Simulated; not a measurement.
# A two-dimensional sheet of ZrS₂: a line through an energy map

How does the energy of a two-dimensional sheet of ZrS₂ (3 atoms in the cell) vary with lattice constant a of the sheet (both vectors scaled alike), at thickness: height of S3 above S1, all heights scaled alike = 3.145 Å?

Computed with an electronic-structure code (DFT PBE+D3(BJ), scalar-relativistic, plane waves, PAW, unless a step's input says otherwise).

21 further runs of the same task are left out: 21 set aside as unsound or not needed. Runs told in other sessions of the task aren't counted.

### Step 1. Starting point

It takes space group P-3m1 (No. 164, trigonal). The conventional cell has a = 3.430 Å, b = 3.430 Å, c = 31.842 Å, α = 90.00°, β = 90.00°, γ = 120.00°. S (site symmetry 3m) is surrounded by 3 Zr at 2.53 Å. Zr (site symmetry -3m) has 6 S at 2.53 Å in its first shell of neighbours.

Structure file:

```
S Zr
1.0
     3.43000    0.00000    0.00000
    -1.71500    2.97047    0.00000
     0.00000    0.00000   31.84163
S Zr
2 1
Direct
  0.66667 0.33333 0.45061
  0.33333 0.66667 0.54939
  0.00000 0.00000 0.50000
```

This is the geometry of the first run shown, built on a cell relaxed beforehand with the same method.

### Step 2. Plan of the line

Atoms count from 1 in the order of the input.

The lattice constant and the thickness of a sheet are varied, nothing relaxed.

First coordinate, lattice constant a of the sheet (both vectors scaled alike): 7 values from 3.430 to 3.868 Å. Second coordinate, thickness: height of S3 above S1, all heights scaled alike: 7 values from 2.690 to 3.145 Å.

Nothing else is relaxed. Points are written as (first, second).

### Step 3. Grid point (3.430 Å, 3.145 Å)

Along c the cell is not periodic, so the sheet has no images above or below.

Input file input.yaml:

```yaml
crystal:
  lattice:
    - [3.43, 0.0, 0.0]
    - [-1.715, 2.970467135, 0.0]
    - [0.0, 0.0, 31.8416303012]
  atoms:
    - { symbol: S, position: [0.6666666667, 0.3333333333, 0.4506149658] }
    - { symbol: Zr, position: [0.0, 0.0, 0.5] }
    - { symbol: S, position: [0.3333333333, 0.6666666667, 0.5493850342] }
  periodic: [true, true, false]
basis:
  ecutwfc: 420
kpoints:
  mp_grid: { grid: [9, 9, 1] }
hamiltonian:
  xc: pbe
  pseudopotentials: { kind: paw, paw: { folder: soft_1 } }
  dispersion: d3bj
scf:
  occupations: { method: gaussian, width: 0.02 }
output:
  forces: true
  stress: true
  eigenvalues: true
```

On the command line:

```
$ dft run input.yaml --threads 1 --pin off --max-ram 3072MiB --backend cpu --events-out ev --progress --plain --runs-dir out
```

Output:

```text
Warning: RAYON_NUM_THREADS=1 ignored (pool sized by the plan → 1); use --threads N
Engine: dft, aarch64-unknown-linux-gnu
Pseudopotentials: kind: paw
Pseudopotential: S, paw, valence charge 6, recommended cutoff 420 eV (normal), <dir>
Pseudopotential: Zr, paw, valence charge 12, recommended cutoff 420 eV (normal), <dir>
Functional definition: PBE
  parameter kappa = 0.804
  parameter beta = 0.06672455060314922
  exchange = pbe_x(kappa = kappa, mu = beta*pi^2/3)
  correlation = pbe_c(beta = beta)
Crystal: 3 atoms, lattice volume = 324.425 Å³
Basis set: ecut = 420 eV, 6335 PW (Γ), exchange–correlation on 48×48×432 points (8 copies of the dense FFT grid, shifted against one another)
Bands: 16, of which v1, the nominal top of the filled ones, is band 12 counted from 1 (11 counted from 0)
Symmetry: 12 space group operations
Space group: P-3m1 (ITA 164), of the structure as read, at distance tolerance 6.9e-5 Å
k-points: 12 of 81
Non-local potential: S, projectors of the file, l = 0: 2, l = 1: 2, l = 2: 1
Non-local potential: Zr, projectors of the file, l = 0: 3, l = 1: 2, l = 2: 2, l = 3: 1
PAW form: soft (Blöchl's): semilocal exchange-correlation on the pseudo side does not see the compensation charge
PAW one-centre angular grid: S, 110 points (default); XC on 64 Gauss nodes
PAW one-centre angular grid: Zr, 590 points (default); XC on 64 Gauss nodes
Initial density: superposition of atomic densities (neutral atoms: chi_scale 0, normalization atom)
Initial wavefunctions: pseudopotential atomic-orbital guess
Functional: x = pbe(κ = 0.804, μ = 0.2195149727645171), c = pbe(β = 0.06672455060314922)
SCF iter   1: F=—  HF=-5993.859183 eV  |F-HF|=—  |Δ(HF+E_count)|=         —  Δρ=2.15e-2  dr2=2.30e0  ethr=3.10e-3  ⟨swp⟩=19.0  Hψ=2193  notcnv=0
preconditioner: auto → none  [insulator: Δε(μ)=0.892 eV  Ē_g=8.619 eV  σ=0.020 eV  W_gap=1.00  n_scr=16 (ndim 8)  ℏωp=8.2 eV  f_vac=0.768  D(μ)=0.00/eV (n_scr^D=0)  ε∞_Penn≈1.9]
SCF iter   2: F=—  HF=-5993.143113 eV  |F-HF|=—  |Δ(HF+E_count)|=   7.16e-1  Δρ=8.36e-3  dr2=1.89e-1  ethr=3.10e-3  ⟨swp⟩=5.0  Hψ=692  notcnv=0
preconditioner: auto → LDOS  [insulator: Δε(μ)=0.041 eV  Ē_g=7.929 eV  σ=0.020 eV  W_gap=0.84  n_scr=16 (ndim 8)  ℏωp=8.2 eV  f_vac=0.775  D(μ)=1.61/eV (n_scr^D=8)  ε∞_Penn≈2.1  β→1.0]
SCF iter   3: F=—  HF=-5993.124586 eV  |F-HF|=—  |Δ(HF+E_count)|=   1.85e-2  Δρ=2.36e-3  dr2=4.10e-2  ethr=7.88e-4  ⟨swp⟩=3.6  Hψ=435  notcnv=0
SCF iter   4: F=—  HF=-5993.130426 eV  |F-HF|=—  |Δ(HF+E_count)|=   5.84e-3  Δρ=1.78e-3  dr2=5.12e-2  ethr=1.71e-4  ⟨swp⟩=4.8  Hψ=550  notcnv=0
SCF iter   5: F=—  HF=-5993.121249 eV  |F-HF|=—  |Δ(HF+E_count)|=   9.18e-3  Δρ=4.37e-4  dr2=2.10e-3  ethr=1.71e-4  ⟨swp⟩=3.2  Hψ=345  notcnv=0
SCF iter   6: F=—  HF=-5993.121366 eV  |F-HF|=—  |Δ(HF+E_count)|=   1.17e-4  Δρ=1.42e-4  dr2=9.63e-5  ethr=8.77e-6  ⟨swp⟩=3.8  Hψ=480  notcnv=0
SCF iter   7: F=—  HF=-5993.121310 eV  |F-HF|=—  |Δ(HF+E_count)|=   5.57e-5  Δρ=8.60e-5  dr2=3.25e-5  ethr=4.01e-7  ⟨swp⟩=3.0  Hψ=370  notcnv=0
SCF iter   8: F=—  HF=-5993.121300 eV  |F-HF|=—  |Δ(HF+E_count)|=   9.58e-6  Δρ=3.24e-5  dr2=7.62e-6  ethr=1.36e-7  ⟨swp⟩=2.8  Hψ=385  notcnv=0
SCF iter   9: F=—  HF=-5993.121298 eV  |F-HF|=—  |Δ(HF+E_count)|=   2.13e-6  Δρ=4.73e-6  dr2=1.25e-7  ethr=3.17e-8  ⟨swp⟩=3.7  Hψ=390  notcnv=0
SCF iter  10: F=-5993.121298 eV  HF=-5993.121298 eV  |F-HF|=9.56e-9  |Δ(HF+E_count)|=   2.91e-8  Δρ=1.72e-6  dr2=1.47e-8  ethr=4.17e-10  ⟨swp⟩=10.8  Hψ=1274  notcnv=0
SCF 1 converged in 10 iterations: F = -5993.121298 eV  dr2 = 1.47e-8
SCF converged after 10 iterations
Free energy (F): -5993.121298 eV
Harris-Foulkes:  -5993.121298 eV  (|F-HF|=9.56e-9)
Internal energy: -5993.121298 eV  (E = F + TS)
E sigma→0 (E₀):  -5993.121298 eV
Fermi energy:    -5.720096 eV
--- Per-component energies (eV) ---
  E_band       = -480.240846
  E_kinetic    = 531.163698
  E_local      = -34353.803337  (includes V_loc(G=0)·N_el)
  E_nonlocal   = 142.276348
  E_hartree    = 16832.156720
  E_xc         = -334.593875
  E_vxc        = -350.842223  (∫ρ·V_xc dr)
  E_paw        = -4180.741134  (= ΣΔE_a)
  E_vpaw       = -113.359629  (= ΣTr[D̂ρ^β])
  E_aug_tail   = -0.000025  (compensation charges beyond the density's cutoff)
  E_ewald      = 15371.242160
  E_disp       = -0.821854  (pairwise vdW)
  E_smearing   = -0.000000  (= −TS)
  E_closure    = -0.000000  (closes the sum)
  Σ components = -5993.121298   (vs F -5993.121298, Δ=0.00e0)
--- Forces (eV/Å), atoms counted from 1 ---
  atom   1  S     -0.00000000     0.00000000     0.21026526
  atom   2  Zr    -0.00000000     0.00000000     0.00000000
  atom   3  S      0.00000000    -0.00000000    -0.21026526
  max |Σ_I F_I| component: 1.33e-31 eV/Å
--- 2D stress c σ (N/m, compression-positive) ---
        6.712859       0.000000       0.000000
        0.000000       6.712859       0.000000
        0.000000       0.000000       0.000000
  P = ½ c Tr σ = 6.7129 N/m
--- Band table (eV; the first three rows and the last of 12) ---
  k-point 0: bands = ["-54.7457", "-32.8790", "-32.6197", "-32.6197", "-18.9701", "-17.8600", "-10.4733", "-8.3627", "-8.3627", "-7.5463", "-5.8268", "-5.8268", "-4.2949", "-4.2949", "-4.2057", "-1.0143"]
  k-point 1: bands = ["-54.7404", "-32.8654", "-32.6789", "-32.6323", "-18.8135", "-17.8535", "-10.2657", "-8.9072", "-8.2932", "-7.1079", "-6.7818", "-6.2259", "-4.4145", "-3.8378", "-3.8343", "-1.4556"]
  k-point 2: bands = ["-54.7269", "-32.8362", "-32.8204", "-32.6640", "-18.4081", "-17.8259", "-9.8071", "-9.3953", "-8.3566", "-8.2105", "-6.9491", "-6.7039", "-4.8756", "-3.2658", "-3.1483", "-1.5061"]
  k-point 11: bands = ["-54.6943", "-32.9550", "-32.9550", "-32.7466", "-17.5077", "-17.5077", "-9.7304", "-9.7304", "-9.5402", "-8.3246", "-8.3246", "-8.0609", "-3.0861", "-3.0861", "-2.9750", "-0.4520"]
```

Run time: 5.2 s. Hardware: 1 thread of Arm Neoverse V1, shared host; peak memory 0.45 GiB.

This gives gap on the mesh 0.22 eV (a mesh can miss band crossings, so it may be none).

### Step 4. The run at (3.503 Å, 3.145 Å)

input.yaml: that of step 3 with these lines changed.

```diff
@@ -2,4 +2,4 @@
   lattice:
-    - [3.43, 0.0, 0.0]
-    - [-1.715, 2.970467135, 0.0]
+    - [3.503, 0.0, 0.0]
+    - [-1.7515, 3.0336869895, 0.0]
     - [0.0, 0.0, 31.8416303012]
```

On the command line:

```
$ dft run input.yaml --threads 1 --pin off --max-ram 3072MiB --backend cpu --events-out ev --progress --plain --runs-dir out
```

Output:

```text
Warning: RAYON_NUM_THREADS=1 ignored (pool sized by the plan → 1); use --threads N
[... 9 set-up lines as earlier in the session ...]
Crystal: 3 atoms, lattice volume = 338.381 Å³
Basis set: ecut = 420 eV, 6581 PW (Γ), exchange–correlation on 48×48×432 points (8 copies of the dense FFT grid, shifted against one another)
Bands: 16, of which v1, the nominal top of the filled ones, is band 12 counted from 1 (11 counted from 0)
[... 1 set-up line as earlier in the session ...]
Space group: P-3m1 (ITA 164), of the structure as read, at distance tolerance 7.0e-5 Å
k-points: 12 of 81
[... 8 set-up lines as earlier in the session ...]
SCF iter   1: F=—  HF=-5993.998774 eV  |F-HF|=—  |Δ(HF+E_count)|=         —  Δρ=2.16e-2  dr2=2.42e0  ethr=3.10e-3  ⟨swp⟩=17.9  Hψ=2129  notcnv=0
preconditioner: auto → none  [insulator: Δε(μ)=1.187 eV  Ē_g=8.515 eV  σ=0.020 eV  W_gap=1.00  n_scr=16 (ndim 8)  ℏωp=8.1 eV  f_vac=0.769  D(μ)=0.00/eV (n_scr^D=0)  ε∞_Penn≈1.9]
SCF iter   2: F=—  HF=-5993.349061 eV  |F-HF|=—  |Δ(HF+E_count)|=   6.50e-1  Δρ=1.04e-2  dr2=6.32e-1  ethr=3.10e-3  ⟨swp⟩=4.8  Hψ=697  notcnv=0
SCF iter   3: F=—  HF=-5993.336779 eV  |F-HF|=—  |Δ(HF+E_count)|=   1.23e-2  Δρ=7.02e-3  dr2=5.24e-1  ethr=2.63e-3  ⟨swp⟩=4.2  Hψ=484  notcnv=0
SCF iter   4: F=—  HF=-5993.260610 eV  |F-HF|=—  |Δ(HF+E_count)|=   7.62e-2  Δρ=3.58e-3  dr2=8.53e-2  ethr=2.19e-3  ⟨swp⟩=2.1  Hψ=324  notcnv=0
SCF iter   5: F=—  HF=-5993.253167 eV  |F-HF|=—  |Δ(HF+E_count)|=   7.44e-3  Δρ=7.93e-4  dr2=1.66e-3  ethr=3.55e-4  ⟨swp⟩=3.2  Hψ=380  notcnv=0
SCF iter   6: F=—  HF=-5993.253394 eV  |F-HF|=—  |Δ(HF+E_count)|=   2.27e-4  Δρ=2.39e-4  dr2=2.61e-4  ethr=6.91e-6  ⟨swp⟩=3.5  Hψ=466  notcnv=0
SCF iter   7: F=—  HF=-5993.253387 eV  |F-HF|=—  |Δ(HF+E_count)|=   7.50e-6  Δρ=7.19e-5  dr2=4.79e-5  ethr=1.09e-6  ⟨swp⟩=2.5  Hψ=307  notcnv=0
SCF iter   8: F=—  HF=-5993.253409 eV  |F-HF|=—  |Δ(HF+E_count)|=   2.21e-5  Δρ=1.57e-5  dr2=6.46e-7  ethr=2.00e-7  ⟨swp⟩=3.6  Hψ=369  notcnv=0
SCF iter   9: F=—  HF=-5993.253409 eV  |F-HF|=—  |Δ(HF+E_count)|=   2.50e-7  Δρ=7.65e-6  dr2=5.60e-7  ethr=4.17e-10  ⟨swp⟩=12.5  Hψ=1436  notcnv=0
SCF iter  10: F=-5993.253409 eV  HF=-5993.253409 eV  |F-HF|=4.97e-9  |Δ(HF+E_count)|=   1.11e-7  Δρ=1.07e-6  dr2=6.41e-9  ethr=4.17e-10  ⟨swp⟩=5.2  Hψ=976  notcnv=0
SCF 1 converged in 10 iterations: F = -5993.253409 eV  dr2 = 6.41e-9
SCF converged after 10 iterations
Free energy (F): -5993.253409 eV
Harris-Foulkes:  -5993.253409 eV  (|F-HF|=4.97e-9)
Internal energy: -5993.253409 eV  (E = F + TS)
E sigma→0 (E₀):  -5993.253409 eV
Fermi energy:    -5.798422 eV
--- Per-component energies (eV) ---
  E_band       = -482.055764
  E_kinetic    = 527.956674
  E_local      = -32993.171357  (includes V_loc(G=0)·N_el)
  E_nonlocal   = 141.866761
  E_hartree    = 16151.893288
  E_xc         = -333.526934
  E_vxc        = -349.405779  (∫ρ·V_xc dr)
  E_paw        = -4180.499746  (= ΣΔE_a)
  E_vpaw       = -113.084159  (= ΣTr[D̂ρ^β])
  E_aug_tail   = -0.000024  (compensation charges beyond the density's cutoff)
  E_ewald      = 14693.013480
  E_disp       = -0.785552  (pairwise vdW)
  E_smearing   = -0.000000  (= −TS)
  E_closure    = 0.000000  (closes the sum)
  Σ components = -5993.253409   (vs F -5993.253409, Δ=0.00e0)
--- Forces (eV/Å), atoms counted from 1 ---
  atom   1  S      0.00000000    -0.00000000     0.59704168
  atom   2  Zr    -0.00000000     0.00000000     0.00000000
  atom   3  S      0.00000000     0.00000000    -0.59704168
  max |Σ_I F_I| component: 1.85e-17 eV/Å
--- 2D stress c σ (N/m, compression-positive) ---
        3.062392       0.000000       0.000000
        0.000000       3.062392       0.000000
        0.000000       0.000000       0.000000
  P = ½ c Tr σ = 3.0624 N/m
--- Band table (eV; the first three rows and the last of 12) ---
  k-point 0: bands = ["-55.0043", "-33.0848", "-32.8845", "-32.8845", "-18.8607", "-17.8236", "-10.3563", "-8.4520", "-8.4520", "-7.4991", "-6.0150", "-6.0150", "-4.4480", "-4.4480", "-4.2042", "-1.2661"]
  k-point 1: bands = ["-55.0003", "-33.0743", "-32.9315", "-32.8946", "-18.7194", "-17.8188", "-10.1658", "-8.9124", "-8.3871", "-7.1243", "-6.8990", "-6.3775", "-4.5104", "-4.0248", "-3.9084", "-1.6826"]
  k-point 2: bands = ["-54.9903", "-33.0539", "-33.0420", "-32.9201", "-18.3531", "-17.7972", "-9.7383", "-9.3619", "-8.3611", "-8.3002", "-6.9811", "-6.8339", "-4.9195", "-3.3768", "-3.3725", "-1.7454"]
  k-point 11: bands = ["-54.9659", "-33.1524", "-33.1524", "-32.9825", "-17.5352", "-17.5352", "-9.6455", "-9.6455", "-9.4883", "-8.3229", "-8.3229", "-8.0638", "-3.2832", "-3.2258", "-3.2258", "-0.7633"]
```

Wall time 5.6 s (1 thread of Arm Neoverse V1, shared host); peak memory 0.46 GiB.

Read from this run: gap on the mesh 0.43 eV (a mesh can miss band crossings, so it may be none).

### Step 5. Grid point (3.649 Å, 3.145 Å)

input.yaml: that of step 4 with these lines changed.

```diff
@@ -2,4 +2,4 @@
   lattice:
-    - [3.503, 0.0, 0.0]
-    - [-1.7515, 3.0336869895, 0.0]
+    - [3.649, 0.0, 0.0]
+    - [-1.8245, 3.1601266984, 0.0]
     - [0.0, 0.0, 31.8416303012]
```

On the command line:

```
$ dft run input.yaml --threads 1 --pin off --max-ram 3072MiB --backend cpu --events-out ev --progress --plain --runs-dir out
```

Output:

```text
Warning: RAYON_NUM_THREADS=1 ignored (pool sized by the plan → 1); use --threads N
[... 9 set-up lines as earlier in the session ...]
Crystal: 3 atoms, lattice volume = 367.175 Å³
Basis set: ecut = 420 eV, 7091 PW (Γ), exchange–correlation on 50×50×432 points (8 copies of the dense FFT grid, shifted against one another)
Bands: 16, of which v1, the nominal top of the filled ones, is band 12 counted from 1 (11 counted from 0)
[... 1 set-up line as earlier in the session ...]
Space group: P-3m1 (ITA 164), of the structure as read, at distance tolerance 7.2e-5 Å
k-points: 12 of 81
[... 8 set-up lines as earlier in the session ...]
SCF iter   1: F=—  HF=-5994.085122 eV  |F-HF|=—  |Δ(HF+E_count)|=         —  Δρ=2.18e-2  dr2=2.99e0  ethr=3.10e-3  ⟨swp⟩=16.9  Hψ=1995  notcnv=0
preconditioner: auto → none  [insulator: Δε(μ)=1.699 eV  Ē_g=8.311 eV  σ=0.020 eV  W_gap=1.00  n_scr=16 (ndim 8)  ℏωp=7.8 eV  f_vac=0.770  D(μ)=0.00/eV (n_scr^D=0)  ε∞_Penn≈1.9]
SCF iter   2: F=—  HF=-5993.636996 eV  |F-HF|=—  |Δ(HF+E_count)|=   4.48e-1  Δρ=1.56e-2  dr2=2.47e0  ethr=3.10e-3  ⟨swp⟩=5.9  Hψ=724  notcnv=0
SCF iter   3: F=—  HF=-5993.346310 eV  |F-HF|=—  |Δ(HF+E_count)|=   2.91e-1  Δρ=7.72e-3  dr2=5.64e-1  ethr=3.10e-3  ⟨swp⟩=5.5  Hψ=563  notcnv=0
SCF iter   4: F=—  HF=-5993.261465 eV  |F-HF|=—  |Δ(HF+E_count)|=   8.48e-2  Δρ=3.81e-3  dr2=7.31e-2  ethr=2.35e-3  ⟨swp⟩=1.9  Hψ=351  notcnv=0
SCF iter   5: F=—  HF=-5993.257039 eV  |F-HF|=—  |Δ(HF+E_count)|=   4.43e-3  Δρ=8.50e-4  dr2=5.76e-3  ethr=3.05e-4  ⟨swp⟩=4.0  Hψ=467  notcnv=0
SCF iter   6: F=—  HF=-5993.256840 eV  |F-HF|=—  |Δ(HF+E_count)|=   1.99e-4  Δρ=4.28e-4  dr2=1.77e-3  ethr=2.40e-5  ⟨swp⟩=2.6  Hψ=366  notcnv=0
SCF iter   7: F=—  HF=-5993.256587 eV  |F-HF|=—  |Δ(HF+E_count)|=   2.53e-4  Δρ=1.60e-4  dr2=9.82e-5  ethr=7.36e-6  ⟨swp⟩=3.7  Hψ=483  notcnv=0
SCF iter   8: F=—  HF=-5993.256613 eV  |F-HF|=—  |Δ(HF+E_count)|=   2.62e-5  Δρ=5.37e-5  dr2=1.10e-5  ethr=4.09e-7  ⟨swp⟩=3.0  Hψ=374  notcnv=0
SCF iter   9: F=—  HF=-5993.256610 eV  |F-HF|=—  |Δ(HF+E_count)|=   3.00e-6  Δρ=1.05e-5  dr2=7.80e-7  ethr=4.60e-8  ⟨swp⟩=2.1  Hψ=333  notcnv=0
SCF iter  10: F=-5993.256610 eV  HF=-5993.256610 eV  |F-HF|=3.43e-8  |Δ(HF+E_count)|=   1.18e-7  Δρ=2.59e-6  dr2=4.44e-8  ethr=4.17e-10  ⟨swp⟩=9.2  Hψ=1457  notcnv=0
SCF 1 converged in 10 iterations: F = -5993.256610 eV  dr2 = 4.44e-8
SCF converged after 10 iterations
Free energy (F): -5993.256610 eV
Harris-Foulkes:  -5993.256610 eV  (|F-HF|=3.43e-8)
Internal energy: -5993.256610 eV  (E = F + TS)
E sigma→0 (E₀):  -5993.256610 eV
Fermi energy:    -5.935034 eV
--- Per-component energies (eV) ---
  E_band       = -485.192545
  E_kinetic    = 522.316331
  E_local      = -30516.498113  (includes V_loc(G=0)·N_el)
  E_nonlocal   = 141.210516
  E_hartree    = 14913.593033
  E_xc         = -331.565233
  E_vxc        = -346.764376  (∫ρ·V_xc dr)
  E_paw        = -4180.096164  (= ΣΔE_a)
  E_vpaw       = -112.626518  (= ΣTr[D̂ρ^β])
  E_aug_tail   = -0.000023  (compensation charges beyond the density's cutoff)
  E_ewald      = 13458.502012
  E_disp       = -0.718969  (pairwise vdW)
  E_smearing   = -0.000000  (= −TS)
  E_closure    = -0.000000  (closes the sum)
  Σ components = -5993.256610   (vs F -5993.256610, Δ=0.00e0)
--- Forces (eV/Å), atoms counted from 1 ---
  atom   1  S      0.00000000     0.00000000     1.22017913
  atom   2  Zr     0.00000000     0.00000000     0.00000000
  atom   3  S      0.00000000    -0.00000000    -1.22017913
  max |Σ_I F_I| component: 1.85e-17 eV/Å
--- 2D stress c σ (N/m, compression-positive) ---
       -2.577058      -0.000000      -0.000000
       -0.000000      -2.577058      -0.000000
        0.000000       0.000000       0.000000
  P = ½ c Tr σ = -2.5771 N/m
--- Band table (eV; the first three rows and the last of 12) ---
  k-point 0: bands = ["-55.4933", "-33.4941", "-33.3691", "-33.3691", "-18.6505", "-17.7440", "-10.1209", "-8.5803", "-8.5803", "-7.4031", "-6.3252", "-6.3252", "-4.7222", "-4.7222", "-4.2668", "-1.7323"]
  k-point 1: bands = ["-55.4911", "-33.4878", "-33.3986", "-33.3756", "-18.5356", "-17.7421", "-9.9606", "-8.9101", "-8.5227", "-7.1293", "-7.0846", "-6.6278", "-4.7260", "-4.3639", "-4.0492", "-2.1073"]
  k-point 2: bands = ["-55.4855", "-33.4759", "-33.4684", "-33.3920", "-18.2372", "-17.7306", "-9.5991", "-9.2795", "-8.4302", "-8.3423", "-7.0429", "-7.0180", "-5.0224", "-3.7918", "-3.6071", "-2.1990"]
  k-point 11: bands = ["-55.4720", "-33.5393", "-33.5393", "-33.4333", "-17.5603", "-17.5603", "-9.4815", "-9.4815", "-9.3935", "-8.2881", "-8.2881", "-8.0560", "-3.8191", "-3.5273", "-3.5273", "-1.3598"]
```

Wall time 6 s (1 thread of Arm Neoverse V1, shared host); peak memory 0.47 GiB.

From the log: gap on the mesh 0.78 eV; ionisation potential 6.33 eV; electron affinity 5.54 eV.

(Continued in part 2 of 2.)
